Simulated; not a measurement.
# GdP (Fm-3m): scan of one input key

Aim: a scan of one input key, for GdP (Fm-3m), run from a script.

Program: an electronic-structure code, driven from Python. Level of theory: DFT LDA, plane waves, PAW. These are calculated values, not measurements.

## Step 1: Starting point

It takes space group Fm-3m (No. 225, cubic). Conventional cell: a = 5.740 Å, b = 5.740 Å, c = 5.740 Å, α = 90.00°, β = 90.00°, γ = 90.00°. Gd (site symmetry m-3m) has 6 P at 2.87 Å as nearest neighbours. P (site symmetry m-3m) is surrounded by 6 Gd at 2.87 Å.

No structure file is read: the coordinates are typed or built in the script.

## Step 2: The script

The input, edit_gdp.py:

```python
"""Keys set on an Input object, for GdP."""

import warnings

import dft as az
from ase import Atoms


def main() -> None:
    warnings.simplefilter("ignore", az.DeckWarning)

    atoms = Atoms(
        ["Gd", "P"],
        scaled_positions=[
            [0.0, 0.0, 0.0],
            [0.5, 0.5, 0.5],
        ],
        cell=[
            [0.0, 2.869938, 2.869938],
            [2.869938, 0.0, 2.869938],
            [2.869938, 2.869938, 0.0],
        ],
        pbc=True,
    )
    atoms.set_initial_magnetic_moments([7, 0.0])
    crystal = az.Crystal.from_ase(atoms)

    model = (
        crystal.calculation()
        .functional("lda")
        .basis(35 * az.Ry)
        .kpoints(9, 9, 9)
        .occupations(az.OccupationsMethod.GAUSSIAN, width=0.05)  # the run then minimises F = E - TS
        .spin(az.SpinTreatment.COLLINEAR)  # two spin channels
        .band_table()
    )
    typed = model.input()
    rows = []
    for value in [0.1, 0.3, 0.6]:
        edited = typed.set(az.key.scf.mixing.beta, value)
        report = az.Session.from_dict(edited).plan().execute().report
        rows.append((value, report["free_energy_ev"], report["n_iterations"], len(report["eigenvalues_ev"][0]) if "eigenvalues_ev" in report else 0))
    lines = [",".join(["beta", "F eV", "iterations", "bands listed"])] + [",".join(f"{v:.4f}" if isinstance(v, float) else str(v) for v in row) for row in rows]
    print("\n".join(lines))
    with open("edit.csv", "w") as handle:
        handle.write("\n".join(lines) + "\n")


if __name__ == "__main__":
    main()
```

## Step 3: Running it

Launch:

```
> python edit_gdp.py
```

Log:

```text
beta,F eV,iterations,bands listed
0.1000,-9856.0539,9,19
0.3000,-9856.0539,9,19
0.6000,-9856.0539,9,19
```

It took 17 s on 1 thread of Arm Neoverse V1, shared host; peak memory 0.46 GiB.

## Step 4: What each run gave

From the records of these 3 runs:

```
run  scf.mixing.beta  energy from run 3 (meV/atom)  moment (μB/cell)  SCF cycles  CPU time (s)
  1              0.1                          0.00              6.98           9           5.2
  2              0.3                          0.00              6.98           9           5.1
  3              0.6                          0.00              6.98           9           6.1
```

Energies are free energies F = E - TS of the smeared occupations. 

## Step 5: Summary of results

| quantity | value |
| --- | --- |
| runs compared | 3 |
| last run but one, from the last | -0.00 meV/atom |
| within 5 meV/atom of the last run from | 0.1 |

What this shows: This key steers the way to self-consistency, not the converged energy. Caveats:
- Open f shells: without a Hubbard U, without spin-orbit coupling; the state reached hangs on the start and needn't be the lowest.
- The mesh is modest for a metal, so energies can be off by several to tens of meV an atom and pressures by half a GPa or more; differences at equal mesh fare better.
- The structure comes from a database of computed cells and needn't be a stable or known phase.
